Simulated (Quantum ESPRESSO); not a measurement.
# HfTeSe (P3m1) in Quantum ESPRESSO: equation of state, part 2 of 2

Quantum ESPRESSO 7.5. The steps go on from the part before.

**6. Single point, PBEsol, 30.07 Å³/atom**

The input, pw.in:

```
&CONTROL
  calculation = 'scf'
  prefix = 'pwscf'
  outdir = './tmp'
  pseudo_dir = './pseudo'
  tstress = .true.
  disk_io = 'nowf'
/
&SYSTEM
  ibrav = 0
  nat = 3
  ntyp = 3
  ecutwfc = 45
  ecutrho = 360
  nbnd = 19
  occupations = 'smearing'
  smearing = 'fd'
  degauss = 0.00367493
/
&ELECTRONS
  conv_thr = 6d-10
  electron_maxstep = 120
  mixing_beta = 0.5
/
ATOMIC_SPECIES
Hf   178.4900 hf_pbesol_v1.uspp.F.UPF
Te   127.6000 te_pbesol_v1.uspp.F.UPF
Se    78.9710 se_pbesol_v1.uspp.F.UPF
CELL_PARAMETERS angstrom
   3.9097356003    0.0000000000    0.0000000000
  -1.9548678002    3.3859303520    0.0000000000
   0.0000000000    0.0000000000    6.8144126099
ATOMIC_POSITIONS crystal
Hf     0.0000000000    0.0000000000    0.9817656800
Te     0.6666666667    0.3333333333    0.2507150000
Se     0.3333333333    0.6666666667    0.7675193100
K_POINTS automatic
8 8 4 0 0 0
```

Potentials or basis: GBRV 1.5 PBEsol.

The run is started by

```bash
OMP_NUM_THREADS=1 mpirun -n 2 pw.x -nk 2 -in pw.in > pw.out
```

pw.out:

```text
This program is part of the open-source Quantum ESPRESSO suite
     for quantum simulation of materials; please cite
         "P. Giannozzi et al., J. Phys.:Condens. Matter 21 395502 (2009);
         "P. Giannozzi et al., J. Phys.:Condens. Matter 29 465901 (2017);
         "P. Giannozzi et al., J. Chem. Phys. 152 154105 (2020);
     in publications or presentations arising from this work. More details at

     Message from routine setup:
     using ibrav=0 with symmetry is DISCOURAGED, use correct ibrav instead

     K-points division:     npool     =       2
     Subspace diagonalization in iterative solution of the eigenvalue problem:
     a serial algorithm will be used

     G-vector sticks info
     --------------------
     sticks:   dense  smooth     PW     G-vecs:    dense   smooth      PW
     Sum        1369     673    199                70385    24775    4031

     Using Slab Decomposition

     bravais-lattice index     =            0
     lattice parameter (alat)  =       7.3883  a.u.
     unit-cell volume          =     608.7661 (a.u.)^3
     number of atoms/cell      =            3
     number of atomic types    =            3
     number of electrons       =        24.00
     number of Kohn-Sham states=           19
     kinetic-energy cutoff     =      45.0000  Ry
     charge density cutoff     =     360.0000  Ry
     scf convergence threshold =      6.0E-10
     mixing beta               =       0.5000
     number of iterations used =            8  plain     mixing
     Exchange-correlation= SLA  PW   PSX  PSC
                           (   1   4  10   8   0   0   0)

     celldm(1)=   7.388330  celldm(2)=   0.000000  celldm(3)=   0.000000
[... 220 lines left out ...]

          k = 0.0000 0.0000 0.0000 (  3069 PWs)   bands (ev):

   -56.1765 -24.7734 -24.7515 -24.7515  -6.5860  -4.3761   1.7847   3.9731
     3.9731   6.2036   6.9991   6.9991   7.7681   7.7681   8.0815  10.0342
    11.0207  11.0207  11.7217
[... 75 lines left out ...]
   -56.1744 -24.8349 -24.7707 -24.7563  -5.9124  -3.6119   1.6024   3.0177
     4.0048   4.0065   4.9435   5.6420   7.0178   9.3039   9.3040  10.4616
    11.3058  11.7373  11.9863

          k = 0.0000-0.5774-0.2869 (  3088 PWs)   bands (ev):

   -56.1744 -24.8349 -24.7706 -24.7562  -5.9135  -3.6035   1.5674   2.8504
     3.9766   4.0756   5.3021   5.7096   6.9312   9.3041   9.3093  10.5446
    11.1048  11.1660  12.0115

          k = 0.1250 0.2165 0.0000 (  3096 PWs)   bands (ev):
[... 103 lines left out ...]
   -56.1747 -24.8228 -24.7679 -24.7587  -6.0050  -3.7808   1.9460   3.0224
     3.8188   4.0310   5.4547   5.7140   7.0408   9.1763   9.3951  10.5735
    11.1424  11.2587  11.8616

          k =-0.1250-0.3608 0.1434 (  3099 PWs)   bands (ev):

   -56.1749 -24.8099 -24.7705 -24.7604  -6.0684  -3.8997   2.3657   3.0904
     3.7864   3.9643   5.1741   5.6073   7.6068   8.8512   9.4495  10.2260
    11.0153  11.9156  13.1395

          k =-0.1250-0.5052 0.1434 (  3102 PWs)   bands (ev):

   -56.1744 -24.8283 -24.7774 -24.7563  -5.9131  -3.6177   1.8307   2.9798
     3.8220   4.0283   4.9233   5.1389   7.5595   9.1325   9.3398  10.4810
    10.9457  11.9675  12.5910

     the Fermi energy is     6.9358 ev

!    total energy              =    -228.50455499 Ry
     estimated scf accuracy    <          1.7E-10 Ry
     smearing contrib. (-TS)   =      -0.00047267 Ry
     internal energy E=F+TS    =    -228.50408233 Ry

     The total energy is F=E-TS. E is the sum of the following terms:
     one-electron contribution =     -62.59959383 Ry
     hartree contribution      =      38.00897022 Ry
     xc contribution           =    -118.97953747 Ry
     ewald contribution        =     -84.93392125 Ry

     convergence has been achieved in  11 iterations

     Computing stress (Cartesian axis) and pressure

     negative rho (up, down):  1.120E-01 0.000E+00
          total   stress  (Ry/bohr**3)                   (kbar)     P=      -31.07
  -0.00025187  -0.00000000   0.00000000          -37.05       -0.00        0.00
  -0.00000000  -0.00025187   0.00000000           -0.00      -37.05        0.00
   0.00000000  -0.00000000  -0.00012991            0.00       -0.00      -19.11

=------------------------------------------------------------------------------=
   JOB DONE.
=------------------------------------------------------------------------------=
```

Run time: 20 s. Hardware: 2 MPI ranks of AMD EPYC 9R45 (Zen 5), shared host; peak memory 0.66 GiB.

What came out:

| Property | Result |
| --- | --- |
| Free energy | -3108.9629 eV |
| Pressure | -3.1 GPa |
| Band gap on the k mesh | none (metal or under the smearing width) |

Caveat: this functional lacks dispersion, which binds the layers, so the pressure and a relaxed spacing across them are unreliable.

**7. Single point, PBEsol, 30.66 Å³/atom**

pw.in, as its differences from that of step 6:

```diff
@@ -29,5 +29,5 @@
 CELL_PARAMETERS angstrom
-   3.9097356003    0.0000000000    0.0000000000
-  -1.9548678002    3.3859303520    0.0000000000
-   0.0000000000    0.0000000000    6.8144126099
+   3.9351242052    0.0000000000    0.0000000000
+  -1.9675621027    3.4079175288    0.0000000000
+   0.0000000000    0.0000000000    6.8586632823
 ATOMIC_POSITIONS crystal
```

The run is started by

```bash
OMP_NUM_THREADS=1 mpirun -n 2 pw.x -nk 2 -in pw.in > pw.out
```

Run time: 20 s. Hardware: 2 MPI ranks of AMD EPYC 9R45 (Zen 5), shared host; peak memory 0.66 GiB.

Results (log left out):

```
Free energy            : -3108.9231 eV
Pressure               : -4.2 GPa
Band gap on the k mesh : none (metal or under the smearing width)
```

Caveat: this functional lacks dispersion, which binds the layers, so the pressure and a relaxed spacing across them are unreliable.

**8. Single point, PBEsol, 31.25 Å³/atom**

pw.in, as its differences from that of step 7:

```diff
@@ -29,5 +29,5 @@
 CELL_PARAMETERS angstrom
-   3.9351242052    0.0000000000    0.0000000000
-  -1.9675621027    3.4079175288    0.0000000000
-   0.0000000000    0.0000000000    6.8586632823
+   3.9601893664    0.0000000000    0.0000000000
+  -1.9800946833    3.4296245951    0.0000000000
+   0.0000000000    0.0000000000    6.9023502135
 ATOMIC_POSITIONS crystal
```

The run is started by

```bash
OMP_NUM_THREADS=1 mpirun -n 2 pw.x -nk 2 -in pw.in > pw.out
```

Wall time 20 s (2 MPI ranks of AMD EPYC 9R45 (Zen 5), shared host); peak memory 0.68 GiB.

Results (log left out):

- Free energy: -3108.8718 eV
- Pressure: -5.2 GPa
- Band gap on the k mesh: none (metal or under the smearing width)

Caveat: this functional lacks dispersion, which binds the layers, so the pressure and a relaxed spacing across them are unreliable.

**9. Equation of state, PBEsol**

Potentials or basis: GBRV 1.5 PBEsol.

No new run: the results of the series are fitted here.

Results:

```yaml
Equilibrium_volume: 28.68 Å³/atom
Bulk_modulus_at_fixed_shape_and_positions: 71 GPa
Pressure_derivative_of_the_bulk_modulus: 4.2
```

Energy against volume, from the lowest point:
```
volume (Å³/atom)  energy (meV/atom)
          27.712               7.33
          28.301               0.76
          28.891               0.00
          29.480               4.39
          30.070              13.49
          30.660              26.75
          31.249              43.83
```

Caveat: the cell was scaled at fixed shape and fractional positions, which overstates the stiffness of a crystal with free parameters, most of all of layers and chains; this functional lacks dispersion, which binds the layers, so the pressure and a relaxed spacing across them are unreliable.
